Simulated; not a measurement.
**The cluster CB4+ (doublet): a short trajectory**

What does the cluster CB4+ (doublet) do in its first 15 fs with a Nosé-Hoover thermostat, with the temperature set to 500 K?

Program: an electronic-structure code, Gaussian basis. Level of theory: revPBE/6-31G* with D4 dispersion. These are calculated values, not measurements.

## Step 1: The geometry

An earlier PBE0-D4/def2-SVP relaxation fixed the geometry.

5 atoms, charge 1, spin multiplicity 2.

Atoms are counted from 1 here; the program's logs count them from 0.

Bond lengths: B1–B4 1.596 Å, B1–C5 1.467 Å, B2–B3 1.596 Å, B2–B4 1.588 Å, B2–C5 1.738 Å, B3–C5 1.467 Å, B4–C5 1.739 Å. Angles: B4–B1–C5 69.0°, B3–B2–B4 114.8°, B3–B2–C5 52.0°, B4–B2–C5 62.8°, B2–B3–C5 69.0°, B1–B4–B2 114.8°, B1–B4–C5 52.0°, B2–B4–C5 62.8°, B1–C5–B2 113.4°, B1–C5–B3 172.4°, B1–C5–B4 59.0°, B2–C5–B3 59.0°, B2–C5–B4 54.4°, B3–C5–B4 113.4°.

## Step 2: Dynamics

Contents of in.yaml:

```yaml
crystal:
  periodic: [false, false, false]
  atoms:
    - {symbol: B, position_ang: [-1.476944, -0.521717, 0.058793]}
    - {symbol: B, position_ang: [1.178395, -0.161947, -0.076648]}
    - {symbol: B, position_ang: [0.754811, 1.373543, 0.027488]}
    - {symbol: B, position_ang: [-0.032224, -1.190071, -0.059909]}
    - {symbol: C, position_ang: [-0.424048, 0.500192, 0.050265]}
basis:
  gaussian: {orbitals: "6-31G*"}
total_charge: 1
magnetization: {spin_polarized: true, initial_magnetization: 1}
hamiltonian: {xc: {name: revPBE}, dispersion: d4}
md: {timestep: 1 fs, n_steps: 15, ensemble: nvt_nose_hoover, temperature: 500, initial_velocities: maxwell_boltzmann, seed: 348}
scf: {omitted_lower_state_checks: [starts]}
```

Command:

```bash
$ dft run in.yaml --threads 4 --pin off --events-out ev --progress --plain --max-ram 3916MiB
```

The log of the run, cut to the lines that bear on the results:

```text
Functional definition: revPBE
  name "revPBE"
  cite "Zhang & Yang, Phys. Rev. Lett. 80, 890 (1998) doi:10.1103/PhysRevLett.80.890"
  cite "Perdew, Burke & Ernzerhof, Phys. Rev. Lett. 77, 3865 (1996) doi:10.1103/PhysRevLett.77.3865"
[...]
707 factors; their error is unknown
[...]
mean field -3725.16100628 eV, -136.8971419761 hartree, gradient 5.2e-5 eV, S^2 0.849088; 0 other end points of the search recorded, 0 dependent functions left out
[...]
reference -3725.16103853 eV, -136.8971431611 hartree; 13, 12 occupied and 62, 63 virtual orbitals, 707 factors
md step     0: t =     0.00 fs  T =   500.0 K  F+E_penalty+E_count = -3725.50597665 eV  E_kin = 0.193890 eV  conserved = -3725.31208666 eV  (33 SCF iters)
[...]
md step     4: t =     4.00 fs  T =   392.8 K  F+E_penalty+E_count = -3725.46364484 eV  E_kin = 0.152306 eV  conserved = -3725.31134161 eV  (40 SCF iters, 3 dispersion substeps)
[...]
md step     8: t =     8.00 fs  T =   211.9 K  F+E_penalty+E_count = -3725.39294879 eV  E_kin = 0.082154 eV  conserved = -3725.31087083 eV  (39 SCF iters, 3 dispersion substeps)
[...]
md step    12: t =    12.00 fs  T =   228.3 K  F+E_penalty+E_count = -3725.39956065 eV  E_kin = 0.088541 eV  conserved = -3725.31129833 eV  (41 SCF iters, 3 dispersion substeps)
[...]
md step    14: t =    14.00 fs  T =   245.5 K  F+E_penalty+E_count = -3725.40616129 eV  E_kin = 0.095199 eV  conserved = -3725.31141725 eV  (41 SCF iters, 3 dispersion substeps)
[...]
md step    15: t =    15.00 fs  T =   245.1 K  F+E_penalty+E_count = -3725.40588860 eV  E_kin = 0.095044 eV  conserved = -3725.31140494 eV  (18 SCF iters, 3 dispersion substeps)
Total energy: -3725.40592161 eV, -136.9061424482 hartree
Atom 0 at    -1.508307    -0.516122     0.044991 Å, force     0.527903    -0.449952     0.074994 eV/Å
Atom 1 at     1.257037    -0.178945    -0.146060 Å, force    -1.222703     0.010307     0.465281 eV/Å
Atom 2 at     0.761526     1.373229     0.079757 Å, force    -0.508637    -0.772371    -0.307950 eV/Å
Atom 3 at    -0.017243    -1.215520     0.000323 Å, force    -0.057129     1.014631    -0.337604 eV/Å
Atom 4 at    -0.486126     0.533643     0.023907 Å, force     1.260566     0.197385     0.105279 eV/Å
Dipole moment:     0.113437    -0.068347    -0.015727 e Å
Checks for a lower state left out: starts
```

It took 12 s on 4 threads of Arm Neoverse V2, shared host.

## Step 3: Frames and traces

Step by step, with energies from the first frame:

| time (fs) | T (K) | potential (meV) | conserved (meV) | B2–C5 (Å) |
| --- | --- | --- | --- | --- |
| 0.0 | 500 | 0.0 | 0.00 | 1.738 |
| 1.0 | 512 | -4.7 | 0.03 | 1.749 |
| 2.0 | 493 | 2.8 | 0.20 | 1.759 |
| 3.0 | 450 | 19.8 | 0.46 | 1.771 |
| 4.0 | 393 | 42.3 | 0.74 | 1.783 |
| 5.0 | 332 | 66.1 | 0.99 | 1.795 |
| 6.0 | 278 | 87.3 | 1.16 | 1.808 |
| 7.0 | 237 | 103.3 | 1.23 | 1.820 |
| 8.0 | 212 | 113.0 | 1.22 | 1.832 |
| 9.0 | 202 | 116.7 | 1.14 | 1.844 |
| 10.0 | 205 | 115.6 | 1.02 | 1.855 |
| 11.0 | 215 | 111.5 | 0.90 | 1.865 |
| 12.0 | 228 | 106.4 | 0.79 | 1.874 |
| 13.0 | 239 | 102.1 | 0.71 | 1.881 |
| 14.0 | 245 | 99.8 | 0.67 | 1.887 |
| 15.0 | 245 | 100.1 | 0.68 | 1.891 |

Positions (Å) and forces (eV/Å) at 15.0 fs:

```xyz
5

B    -1.508   -0.516    0.045    0.528   -0.450    0.075
B     1.257   -0.179   -0.146   -1.223    0.010    0.465
B     0.762    1.373    0.080   -0.509   -0.772   -0.308
B    -0.017   -1.216    0.000   -0.057    1.015   -0.338
C    -0.486    0.534    0.024    1.261    0.197    0.105
```

## Step 4: What came out

| quantity | value |
| --- | --- |
| length | 15 steps of 1.0 fs |
| temperature, first and last frame | 500, 245 K |
| temperature, second half | mean 224 K, from 202 to 245 K |
| swing of the potential | 121 meV |
| largest change of the conserved energy | 1.23 meV |
| range of B2–C5 | 1.738 to 1.891 Å |

**Reading.** The temperature starts at 500 K and ranges from 202 to 512 K; in so small a system it swings widely. The conserved energy moves by 1.23 meV, 1.0 % of the potential's swing, so the step is short enough for this stretch. B2–C5 swings most, by 0.15 Å; no bond breaks. A run of 15 fs gives no averages.
